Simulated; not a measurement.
# CaHg2B2: a trial structure relaxed

Aim: relax a trial structure of CaHg2B2 and see where it ends.

Computed with an electronic-structure code (DFT PBE, scalar-relativistic, plane waves, PAW, unless a step's input says otherwise).

### Step 1. Starting point

The structure is tetragonal, space group P4/mmm (No. 123). Conventional cell: a = 4.289 Å, b = 4.289 Å, c = 5.778 Å, α = 90.00°, β = 90.00°, γ = 90.00°. Around Ca (site symmetry 4/mmm) lie 8 Hg at 3.24 Å and 8 B at 3.60 Å. Hg (site symmetry 4mm) has 1 Hg at 2.30 Å and 4 B at 2.76 Å as nearest neighbours.

Structure file:

```cif
data_structure
_symmetry_space_group_name_H-M 'P 1'
_symmetry_Int_Tables_number 1
_cell_length_a 4.2895
_cell_length_b 4.2895
_cell_length_c 5.7780
_cell_angle_alpha 90.000
_cell_angle_beta 90.000
_cell_angle_gamma 90.000
_cell_volume 106.31
loop_
_atom_site_label
_atom_site_type_symbol
_atom_site_fract_x
_atom_site_fract_y
_atom_site_fract_z
_atom_site_occupancy
Ca1 Ca 0.00000 0.00000 0.00000 1
B1 B 0.00000 0.50000 0.50000 1
B2 B 0.50000 0.00000 0.50000 1
Hg1 Hg 0.50000 0.50000 0.19907 1
Hg2 Hg 0.50000 0.50000 0.80093 1
```

Recipe of the guess: species swapped into a database cell of LaMg2Si2 (P4/mmm, No. 123), with Ca on the La sites, B on the Mg sites and Hg on the Si sites. Lengths come from tabulated atomic sizes and are only a guess.

### Step 2. The guess as it stands, on a coarse mesh

input.yaml

```yaml
crystal:
  lattice:
    - [4.28946963, 0.0, 0.0]
    - [0.0, 4.28946963, 0.0]
    - [0.0, 0.0, 5.7779871]
  atoms:
    - { symbol: Ca, position: [0.0, 0.0, 0.0] }
    - { symbol: B, position: [0.0, 0.5, 0.5] }
    - { symbol: B, position: [0.5, 0.0, 0.5] }
    - { symbol: Hg, position: [0.5, 0.5, 0.19906604] }
    - { symbol: Hg, position: [0.5, 0.5, 0.80093396] }
basis:
  ecutwfc: 420
kpoints:
  mp_grid: { grid: [4, 4, 4] }
hamiltonian:
  xc: pbe
scf:
  occupations: { method: gaussian, width: 0.1 }
  lower_state_search: "off"
output:
  forces: true
  stress: true
  eigenvalues: true
```

Run with:

```console
$ dft run input.yaml --threads 1 --pin off --max-ram 2048MiB --backend cpu --events-out ev --progress --plain --runs-dir out
```

What it wrote, shortened:

```text
[...]
SCF converged after 7 iterations
Free energy (F): -29748.921754 eV
[...]
E sigma→0 (E₀):  -29748.916087 eV
Entropy (-TS):   -0.011334 eV (-2.267 meV/atom)
Fermi energy:    9.534985 eV
[...]
--- Forces (eV/Å), atoms counted from 1 ---
  atom   1  Ca    -0.00000000     0.00000000     0.00000000
  atom   2  B      0.00000000    -0.00000000     0.00000000
  atom   3  B     -0.00000000     0.00000000     0.00000000
  atom   4  Hg     0.00000000     0.00000000     8.12063312
  atom   5  Hg     0.00000000     0.00000000    -8.12063312
[...]
--- Stress (GPa, compression-positive) ---
       -6.575191       0.000000       0.000000
        0.000000      -6.575191       0.000000
        0.000000       0.000000      13.273384
  P = ⅓ Tr σ = 0.0410 GPa (0.410 kbar)
--- Band table (eV; the first three rows and the last of 18) ---
[...]
```

Run time: 3.2 s. Hardware: 1 thread of Intel Xeon Platinum 8488C (Sapphire Rapids), shared host; peak memory 0.4 GiB.

The probe gives pressure 0.0 GPa, largest force 8.12 eV/Å, gap on this mesh none (metal). A cheap, loose relaxation comes first.

### Step 3. A loose first relaxation

Edit input.yaml of step 2 so:

```diff
@@ -24 +24,6 @@
   eigenvalues: true
+relax:
+  adjacent_minimum: "off"
+  f_tol: 0.04
+  max_steps: 70
+  cell: { stress_tol: 0.4 }
```

Run with:

```console
$ dft run input.yaml --threads 1 --pin off --max-ram 2048MiB --backend cpu --events-out ev --progress --plain --runs-dir out
```

What it wrote:

```text
Warning: RAYON_NUM_THREADS=1 ignored (pool sized by the plan → 1); use --threads N
Engine: dft, x86_64-unknown-linux-gnu
Pseudopotentials: kind: paw
Pseudopotential: Ca, paw, valence charge 10, recommended cutoff 420 eV (normal), Ca.paw
Pseudopotential: B, paw, valence charge 3, recommended cutoff 420 eV (normal), B.paw
Pseudopotential: Hg, paw, valence charge 20, recommended cutoff 420 eV (normal), Hg.paw
Functional definition: PBE
  parameter kappa = 0.804
  parameter beta = 0.06672455060314922
  exchange = pbe_x(kappa = kappa, mu = beta*pi^2/3)
  correlation = pbe_c(beta = beta)
Crystal: 5 atoms, lattice volume = 106.312 Å³
Basis set: ecut = 420 eV, 2059 PW (Γ), exchange–correlation on 60×60×80 points (8 copies of the dense FFT grid, shifted against one another)
Bands: 34, of which v1, the nominal top of the filled ones, is band 28 counted from 1 (27 counted from 0)
Symmetry: 16 space group operations
Space group: P4/mmm (ITA 123), of the structure as read, at distance tolerance 4.7e-5 Å
k-points: 18 of 64
Non-local potential: Ca, projectors of the file, l = 0: 3, l = 1: 2, l = 2: 2
Non-local potential: B, projectors of the file, l = 0: 2, l = 1: 2, l = 2: 1
Non-local potential: Hg, projectors of the file, l = 0: 3, l = 1: 2, l = 2: 2, l = 3: 1
PAW form: soft (Blöchl's): semilocal exchange-correlation on the pseudo side does not see the compensation charge
PAW one-centre angular grid: Ca, 110 points (default); XC on 64 Gauss nodes
PAW one-centre angular grid: B, 110 points (default); XC on 64 Gauss nodes
PAW one-centre angular grid: Hg, 590 points (default); XC on 64 Gauss nodes
Initial density: superposition of atomic densities (neutral atoms: chi_scale 0, normalization atom), corrected by the library's trained network
Initial wavefunctions: pseudopotential atomic-orbital guess
Functional: x = pbe(κ = 0.804, μ = 0.2195149727645171), c = pbe(β = 0.06672455060314922)
SCF iter   1: F=—  HF=-29748.920095 eV  |F-HF|=—  |Δ(HF+E_count)|=         —  Δρ=2.55e-3  dr2=5.94e-3  ethr=1.77e-3  ⟨swp⟩=7.1  Hψ=2751  notcnv=0  defer=1
preconditioner: auto → Resta (q_TF=auto, 2.452 Å⁻¹)  ε∞=7.1  [insulator: Δε(μ)=0.117 eV  Ē_g=8.266 eV  σ=0.100 eV  W_gap=0.56  n_scr=28 (ndim 8)  ℏωp=20.4 eV  f_vac=0.000  D(μ)=2.24/eV (n_scr^D=14)  ε∞_Penn≈7.1]
SCF iter   2: F=—  HF=-29748.921132 eV  |F-HF|=—  |Δ(HF+E_count)|=   1.04e-3  Δρ=1.52e-3  dr2=2.07e-3  ethr=1.06e-5  ⟨swp⟩=1.8  Hψ=797  notcnv=0  defer=1
SCF iter   3: F=—  HF=-29748.921777 eV  |F-HF|=—  |Δ(HF+E_count)|=   6.44e-4  Δρ=4.05e-4  dr2=2.87e-4  ethr=3.70e-6  ⟨swp⟩=2.2  Hψ=847  notcnv=0  defer=1
SCF iter   4: F=—  HF=-29748.921791 eV  |F-HF|=—  |Δ(HF+E_count)|=   1.41e-5  Δρ=1.27e-4  dr2=2.86e-5  ethr=5.12e-7  ⟨swp⟩=2.0  Hψ=670  notcnv=0  defer=1
SCF iter   5: F=—  HF=-29748.921754 eV  |F-HF|=—  |Δ(HF+E_count)|=   3.67e-5  Δρ=2.99e-5  dr2=2.00e-6  ethr=5.10e-8  ⟨swp⟩=2.0  Hψ=879  notcnv=0  defer=1
SCF iter   6: F=—  HF=-29748.921754 eV  |F-HF|=—  |Δ(HF+E_count)|=   1.64e-7  Δρ=1.02e-5  dr2=1.93e-7  ethr=3.57e-9  ⟨swp⟩=2.0  Hψ=879  notcnv=0  defer=1
SCF iter   7: F=-29748.921754 eV  HF=-29748.921754 eV  |F-HF|=1.65e-8  |Δ(HF+E_count)|=   5.03e-9  Δρ=4.15e-6  dr2=2.77e-8  ethr=1.79e-10  ⟨swp⟩=7.8  Hψ=2429  notcnv=0
SCF 1 converged in 7 iterations: F = -29748.921754 eV  dr2 = 2.77e-8
relax step   1: F+E_penalty+E_count = -29748.92175398 eV  Δ(F+E_penalty+E_count) = +0.000e0 eV  max|allowed force component| = 8.121e0 eV/Å  Δτ_max = 0.0000 Å  P = +0.041 GPa  Ω = 106.312 Å³  (7 SCF iters, dr2 threshold 1.00e-7 eV, accepted)
Crystal: 5 atoms, lattice volume = 103.300 Å³
Basis set: ecut = 420 eV, 2003 PW (Γ), exchange–correlation on 60×60×80 points (8 copies of the dense FFT grid, shifted against one another)
Initial density: handed on by an earlier stage of this run
Initial wavefunctions: those handed on with the density
iter 1 solved again at ethr=5.44e-4 eV; its pass at ethr=3.10e-3 eV (dr2=3.05e-1 eV) is discarded
SCF iter   1: F=—  HF=-29750.614429 eV  |F-HF|=—  |Δ(HF+E_count)|=         —  Δρ=1.16e-2  dr2=3.09e-1  ethr=5.44e-4  ⟨swp⟩=1.1  Hψ=3299  notcnv=0
preconditioner: auto → Kerker (q_TF=auto, 2.464 Å⁻¹)  [metal: Δε(μ)=0.053 eV  Ē_g=8.244 eV  σ=0.100 eV  W_gap=0.28  n_scr=28 (ndim 8)  ℏωp=20.7 eV  f_vac=0.000  D(μ)=2.51/eV (n_scr^D=18)]
SCF iter   2: F=—  HF=-29750.566308 eV  |F-HF|=—  |Δ(HF+E_count)|=   4.81e-2  Δρ=6.79e-3  dr2=1.17e-1  ethr=5.44e-4  ⟨swp⟩=1.1  Hψ=614  notcnv=0
SCF iter   3: F=—  HF=-29750.540821 eV  |F-HF|=—  |Δ(HF+E_count)|=   2.55e-2  Δρ=1.29e-3  dr2=1.83e-3  ethr=2.09e-4  ⟨swp⟩=2.0  Hψ=944  notcnv=0
SCF iter   4: F=—  HF=-29750.540530 eV  |F-HF|=—  |Δ(HF+E_count)|=   2.91e-4  Δρ=3.78e-4  dr2=5.78e-4  ethr=3.27e-6  ⟨swp⟩=2.0  Hψ=1097  notcnv=0
SCF iter   5: F=—  HF=-29750.540396 eV  |F-HF|=—  |Δ(HF+E_count)|=   1.35e-4  Δρ=1.46e-4  dr2=4.25e-5  ethr=1.03e-6  ⟨swp⟩=2.0  Hψ=896  notcnv=0
SCF iter   6: F=—  HF=-29750.540389 eV  |F-HF|=—  |Δ(HF+E_count)|=   6.66e-6  Δρ=6.26e-5  dr2=8.49e-6  ethr=7.60e-8  ⟨swp⟩=2.9  Hψ=1069  notcnv=0
SCF iter   7: F=—  HF=-29750.540388 eV  |F-HF|=—  |Δ(HF+E_count)|=   8.05e-7  Δρ=2.05e-5  dr2=6.46e-7  ethr=1.52e-8  ⟨swp⟩=2.0  Hψ=893  notcnv=0
SCF iter   8: F=-29750.540389 eV  HF=-29750.540389 eV  |F-HF|=3.41e-8  |Δ(HF+E_count)|=   1.51e-7  Δρ=7.60e-6  dr2=8.77e-8  ethr=8.93e-10  ⟨swp⟩=5.6  Hψ=2234  notcnv=0
the search or the solves at the SCF's close seem to have found levels that the self-consistency loop had missed (the run counts 1). By its estimate they hold under 1e-12 electrons; where the run keeps them, the occupations were computed again with them
SCF 2 converged in 8 iterations: F = -29750.540389 eV  dr2 = 8.77e-8
relax step   2: F+E_penalty+E_count = -29750.54038856 eV  Δ(F+E_penalty+E_count) = -1.619e0 eV  max|allowed force component| = 1.161e0 eV/Å  Δτ_max = 0.1948 Å  P = -5.246 GPa  Ω = 103.300 Å³  energy of the carried Pulay correction = +1.074e-3 eV  (8 SCF iters, dr2 threshold 5.00e-7 eV, accepted)
Crystal: 5 atoms, lattice volume = 91.970 Å³
Basis set: ecut = 420 eV, 1811 PW (Γ), exchange–correlation on 60×60×80 points (8 copies of the dense FFT grid, shifted against one another)
iter 1 solved again at ethr=9.71e-4 eV; its pass at ethr=3.10e-3 eV (dr2=5.44e-1 eV) is discarded
SCF iter   1: F=—  HF=-29751.019899 eV  |F-HF|=—  |Δ(HF+E_count)|=         —  Δρ=1.38e-2  dr2=5.46e-1  ethr=9.71e-4  ⟨swp⟩=1.1  Hψ=3333  notcnv=0
preconditioner: auto → Kerker (q_TF=auto, 2.512 Å⁻¹)  [metal: Δε(μ)=0.058 eV  Ē_g=11.113 eV  σ=0.100 eV  W_gap=0.32  n_scr=28 (ndim 8)  ℏωp=23.9 eV  f_vac=0.000  D(μ)=3.21/eV (n_scr^D=28)]
SCF iter   2: F=—  HF=-29750.924913 eV  |F-HF|=—  |Δ(HF+E_count)|=   9.50e-2  Δρ=6.88e-3  dr2=1.71e-1  ethr=9.71e-4  ⟨swp⟩=2.1  Hψ=729  notcnv=0
preconditioner: auto → Resta (q_TF=auto, 2.512 Å⁻¹)  ε∞=5.5  [insulator: Δε(μ)=0.238 eV  Ē_g=11.236 eV  σ=0.100 eV  W_gap=0.51  n_scr=28 (ndim 8)  ℏωp=23.9 eV  f_vac=0.000  D(μ)=3.70/eV (n_scr^D=28)  ε∞_Penn≈5.5]
SCF iter   3: F=—  HF=-29750.883071 eV  |F-HF|=—  |Δ(HF+E_count)|=   4.18e-2  Δρ=1.87e-3  dr2=4.63e-3  ethr=3.06e-4  ⟨swp⟩=2.4  Hψ=1083  notcnv=0  defer=14
SCF iter   4: F=—  HF=-29750.881937 eV  |F-HF|=—  |Δ(HF+E_count)|=   1.13e-3  Δρ=6.25e-4  dr2=7.77e-4  ethr=8.27e-6  ⟨swp⟩=2.1  Hψ=846  notcnv=0  defer=15
SCF iter   5: F=—  HF=-29750.881814 eV  |F-HF|=—  |Δ(HF+E_count)|=   1.24e-4  Δρ=2.10e-4  dr2=4.75e-5  ethr=1.39e-6  ⟨swp⟩=2.2  Hψ=847  notcnv=0  defer=15
SCF iter   6: F=—  HF=-29750.881816 eV  |F-HF|=—  |Δ(HF+E_count)|=   1.82e-6  Δρ=5.12e-5  dr2=2.89e-6  ethr=8.49e-8  ⟨swp⟩=2.1  Hψ=834  notcnv=0  defer=17
SCF iter   7: F=-29750.881816 eV  HF=-29750.881816 eV  |F-HF|=3.93e-8  |Δ(HF+E_count)|=   9.01e-7  Δρ=1.06e-5  dr2=1.29e-7  ethr=8.93e-10  ⟨swp⟩=8.9  Hψ=2612  notcnv=0
SCF 3 converged in 7 iterations: F = -29750.881816 eV  dr2 = 1.29e-7
relax step   3: F+E_penalty+E_count = -29750.88181646 eV  Δ(F+E_penalty+E_count) = -3.414e-1 eV  max|allowed force component| = 1.156e-1 eV/Å  Δτ_max = 0.0499 Å  P = -0.229 GPa  Ω = 91.970 Å³  energy of the carried Pulay correction = +5.405e-3 eV  (7 SCF iters, dr2 threshold 5.00e-7 eV, accepted)
[... 12 lines left out ...]
relax step   4: F+E_penalty+E_count = -29750.94162609 eV  Δ(F+E_penalty+E_count) = -5.981e-2 eV  max|allowed force component| = 4.375e-2 eV/Å  Δτ_max = 0.0024 Å  P = +1.491 GPa  Ω = 88.478 Å³  energy of the carried Pulay correction = +6.842e-3 eV  (7 SCF iters, dr2 threshold 5.00e-7 eV, accepted)
[... 12 lines left out ...]
relax step   5: F+E_penalty+E_count = -29750.96382671 eV  Δ(F+E_penalty+E_count) = -2.220e-2 eV  max|allowed force component| = 2.748e-1 eV/Å  Δτ_max = 0.0145 Å  P = +1.739 GPa  Ω = 87.132 Å³  energy of the carried Pulay correction = +7.410e-3 eV  (6 SCF iters, dr2 threshold 5.00e-7 eV, accepted)
[... 11 lines left out ...]
relax step   6: F+E_penalty+E_count = -29750.97656563 eV  Δ(F+E_penalty+E_count) = -1.274e-2 eV  max|allowed force component| = 2.126e-1 eV/Å  Δτ_max = 0.0050 Å  P = +0.264 GPa  Ω = 89.076 Å³  energy of the carried Pulay correction = +6.592e-3 eV  (6 SCF iters, dr2 threshold 5.00e-7 eV, accepted)
[... 9 lines left out ...]
relax step   7: F+E_penalty+E_count = -29750.98046398 eV  Δ(F+E_penalty+E_count) = -3.898e-3 eV  max|allowed force component| = 4.206e-2 eV/Å  Δτ_max = 0.0173 Å  P = +0.033 GPa  Ω = 89.398 Å³  energy of the carried Pulay correction = +6.458e-3 eV  (5 SCF iters, dr2 threshold 5.00e-7 eV, accepted)
[... 8 lines left out ...]
relax step   8: F+E_penalty+E_count = -29750.98057904 eV  Δ(F+E_penalty+E_count) = -1.151e-4 eV  max|allowed force component| = 1.049e-4 eV/Å  Δτ_max = 0.0028 Å  P = -0.004 GPa  Ω = 89.420 Å³  energy of the carried Pulay correction = +6.449e-3 eV  (4 SCF iters, dr2 threshold 1.11e-7 eV, accepted)
Basis set: ecut = 420 eV, 1771 PW (Γ), exchange–correlation on 54×54×80 points (8 copies of the dense FFT grid, shifted against one another)
Initial wavefunctions: pseudopotential atomic-orbital guess (no wavefunctions were taken with the density)
iter 1 solved again at ethr=3.99e-7 eV; its pass at ethr=3.10e-3 eV (dr2=2.24e-4 eV) is discarded
SCF iter   1: F=—  HF=-29750.976444 eV  |F-HF|=—  |Δ(HF+E_count)|=         —  Δρ=3.55e-4  dr2=1.54e-5  ethr=3.99e-7  ⟨swp⟩=3.0  Hψ=3962  notcnv=0
preconditioner: auto → Kerker (q_TF=auto, 2.524 Å⁻¹)  [metal: Δε(μ)=0.069 eV  Ē_g=11.376 eV  σ=0.100 eV  W_gap=0.34  n_scr=28 (ndim 8)  ℏωp=24.2 eV  f_vac=0.000  D(μ)=2.62/eV (n_scr^D=20)]
SCF iter   2: F=—  HF=-29750.976477 eV  |F-HF|=—  |Δ(HF+E_count)|=   3.29e-5  Δρ=1.85e-4  dr2=3.99e-6  ethr=2.74e-8  ⟨swp⟩=2.3  Hψ=1112  notcnv=0
SCF iter   3: F=—  HF=-29750.976488 eV  |F-HF|=—  |Δ(HF+E_count)|=   1.10e-5  Δρ=2.10e-5  dr2=8.76e-8  ethr=7.12e-9  ⟨swp⟩=2.0  Hψ=899  notcnv=0
SCF iter   4: F=—  HF=-29750.976488 eV  |F-HF|=—  |Δ(HF+E_count)|=   2.11e-7  Δρ=2.28e-6  dr2=9.46e-9  ethr=1.56e-10  ⟨swp⟩=2.0  Hψ=895  notcnv=0
SCF iter   5: F=-29750.976488 eV  HF=-29750.976488 eV  |F-HF|=5.24e-10  |Δ(HF+E_count)|=  1.38e-10  Δρ=7.06e-7  dr2=1.06e-9  ethr=5.71e-12  ⟨swp⟩=5.0  Hψ=2153  notcnv=0
SCF 9 converged in 5 iterations: F = -29750.976488 eV  dr2 = 1.06e-9
relax step   9: F+E_penalty+E_count = -29750.97648815 eV  Δ(F+E_penalty+E_count) = +4.091e-3 eV  max|allowed force component| = 2.125e-4 eV/Å  Δτ_max = 0.0000 Å  P = -0.035 GPa  Ω = 89.420 Å³  stress off target by 4.56e-2 GPa  SCF on the basis re-selected at this cell (its energy is not comparable with the rows above)  (5 SCF iters)
basis re-selected at this cell: Δ(F+E_penalty+E_count) = +4.091e-3 eV, ΔP = -0.031 GPa vs the last step (what re-selecting the basis moved, of the pressure what is left beyond the Pulay correction that the steps carried, after the strain that the cell walked since its last selection, with what the two solves' SCF thresholds leave and, on support functions, any second-order correction that the steps lacked; it is no measure of the basis error at this ecutwfc). The dense FFT grid was sized anew with the basis: this SCF ran on 27×27×40 points, the steps before it on 30×30×40, so part of this shift can come from that change (see relax.cell in the input reference). This SCF's stress stands 4.56e-2 GPa from its target on what of the cell is left free (relax.cell.stress_tol is 4.00e-1 GPa) and its largest allowed force component is 2.13e-4 eV/Å (relax.f_tol is 4.00e-2 eV/Å): within both
SCF converged after 5 iterations
Free energy (F): -29750.976488 eV
Harris-Foulkes:  -29750.976488 eV  (|F-HF|=5.24e-10)
Internal energy: -29750.963359 eV  (E = F + TS)
E sigma→0 (E₀):  -29750.969924 eV
Entropy (-TS):   -0.013129 eV (-2.626 meV/atom)
Fermi energy:    12.182957 eV
--- Per-component energies (eV) ---
  E_band       = -965.700548
  E_kinetic    = 1566.499779
  E_local      = -6746.042990  (includes V_loc(G=0)·N_el)
  E_nonlocal   = 228.397360
  E_hartree    = 2850.242556
  E_xc         = -640.034991
  E_vxc        = -769.455170  (∫ρ·V_xc dr)
  E_paw        = -20899.793721  (= ΣΔE_a)
  E_vpaw       = -945.588132  (= ΣTr[D̂ρ^β])
  E_aug_tail   = 0.001813  (compensation charges beyond the density's cutoff)
  E_ewald      = -6110.233164
  E_smearing   = -0.013129  (= −TS)
  E_closure    = 0.000000  (closes the sum)
  Σ components = -29750.976488   (vs F -29750.976488, Δ=0.00e0)
--- Forces (eV/Å), atoms counted from 1 ---
  atom   1  Ca    -0.00000000    -0.00000000     0.00000000
  atom   2  B      0.00000000    -0.00000000     0.00000000
  atom   3  B     -0.00000000     0.00000000     0.00000000
  atom   4  Hg     0.00000000     0.00000000    -0.00021254
  atom   5  Hg     0.00000000     0.00000000     0.00021254
  max |Σ_I F_I| component: 3.35e-30 eV/Å
--- Stress (GPa, compression-positive) ---
       -0.045594       0.000000       0.000000
        0.000000      -0.045594       0.000000
        0.000000       0.000000      -0.014074
  P = ⅓ Tr σ = -0.0351 GPa (-0.351 kbar)
--- Band table (eV; the first three rows and the last of 18) ---
  k-point 0: bands = ["-103.4310", "-103.4292", "-51.8963", "-51.8513", "-51.8513", "-51.8464", "-51.8464", "-51.8371", "-28.9399", "-9.9900", "-9.9536", "-9.9536", "1.4198", "3.7314", "3.7543", "3.8249", "3.8249", "4.2517", "4.6458", "4.7251", "4.9243", "5.1483", "5.1483", "7.5366", "7.9893", "10.9911", "11.0272", "11.0272", "14.1807", "15.0431", "15.0431", "15.3565", "15.7456", "16.4374"]
  k-point 1: bands = ["-103.4308", "-103.4294", "-51.8891", "-51.8507", "-51.8507", "-51.8470", "-51.8470", "-51.8444", "-28.9399", "-9.9907", "-9.9536", "-9.9536", "1.6264", "3.8154", "3.8967", "3.9720", "3.9720", "4.1798", "4.5075", "4.7502", "4.8980", "4.9252", "4.9252", "5.8290", "10.0039", "11.0049", "11.1623", "11.1623", "14.1416", "14.9311", "15.3364", "15.3364", "15.4627", "16.1537"]
  k-point 2: bands = ["-103.4306", "-103.4297", "-51.8777", "-51.8558", "-51.8498", "-51.8498", "-51.8480", "-51.8480", "-28.9399", "-9.9915", "-9.9536", "-9.9536", "1.8839", "3.9234", "4.0612", "4.1743", "4.2507", "4.2507", "4.5276", "4.5743", "4.5743", "4.6702", "4.7916", "4.8554", "11.0184", "11.2888", "11.2888", "11.7870", "13.1729", "14.1071", "15.5674", "16.1841", "16.1841", "16.4737"]
  k-point 17: bands = ["-103.4305", "-103.4297", "-51.8775", "-51.8557", "-51.8509", "-51.8509", "-51.8491", "-51.8491", "-28.9283", "-10.0406", "-10.0406", "-9.9685", "3.4803", "3.4803", "4.1395", "4.3482", "4.3482", "4.3611", "4.4479", "4.4829", "4.9055", "4.9811", "6.2780", "7.6130", "7.7007", "7.7007", "10.0954", "10.2403", "10.2403", "15.0276", "15.0276", "15.3837", "16.5633", "16.8913"]
--- Relaxed structure (8 steps of the walk, 8 accepted, 1 SCFs on fresh bases) ---
  F+E_penalty+E_count = -29750.97648815 eV   max|allowed force component| = 2.125e-4 eV/Å   (the final SCF, on the basis selected at the relaxed cell)
  cell:  # Å, volume = 89.4200 Å³
    - [3.8786430055212224, 3.831082539321389e-33, 0.0]
    - [3.831082539321389e-33, 3.8786430055212224, 0.0]
    - [0.0, 0.0, 5.943945457454942]
  atoms:
    - { symbol: Ca, position: [-6.847100967096797e-35, -1.4767569196453643e-35, -6.004594492697317e-20] }
    - { symbol: B, position: [-3.619983708014305e-35, 0.5, 0.5] }
    - { symbol: B, position: [0.5, -4.945907973159191e-36, 0.5] }
    - { symbol: Hg, position: [0.5, 0.5, 0.2418836825787222] }
    - { symbol: Hg, position: [0.5, 0.5, 0.7581163174212778] }
```

Wall time 26 s (1 thread of Intel Xeon Platinum 8488C (Sapphire Rapids), shared host); peak memory 0.46 GiB.

Relaxation path:

```
step  E - E(step 1) (eV/cell)  largest force component (eV/Å)  pressure (GPa)  volume (Å³)
   1                   0.0000                          8.1206            0.04       106.31
   2                  -1.6186                          1.1614           -5.25       103.30
   3                  -1.9601                          0.1156           -0.23        91.97
   4                  -2.0199                          0.0437            1.49        88.48
   5                  -2.0421                          0.2748            1.74        87.13
   6                  -2.0548                          0.2126            0.26        89.08
   7                  -2.0587                          0.0421            0.03        89.40
   8                  -2.0588                          0.0001            0.00        89.42
   9                  -2.0547                          0.0002           -0.04        89.42
```

Step 1 is the start. Step 9 repeats the geometry before it on a plane-wave basis chosen anew for that cell, so its energy need not be comparable with the rows above.

|  | before | after | change |
| --- | --- | --- | --- |
| a (Å) | 4.289 | 3.879 | -9.6 % |
| b (Å) | 4.289 | 3.879 | -9.6 % |
| c (Å) | 5.778 | 5.944 | +2.9 % |
| volume (Å³/atom) | 21.26 | 17.88 | -15.9 % |
| shortest distance (Å) | 2.300 | 2.473 | +7.5 % |
| space group (0.01 Å) | P4/mmm | P4/mmm | same |

Forces and stress were held to the start's 16 operations: a distortion of lower symmetry was not tested.

[end of part 1 of 2]
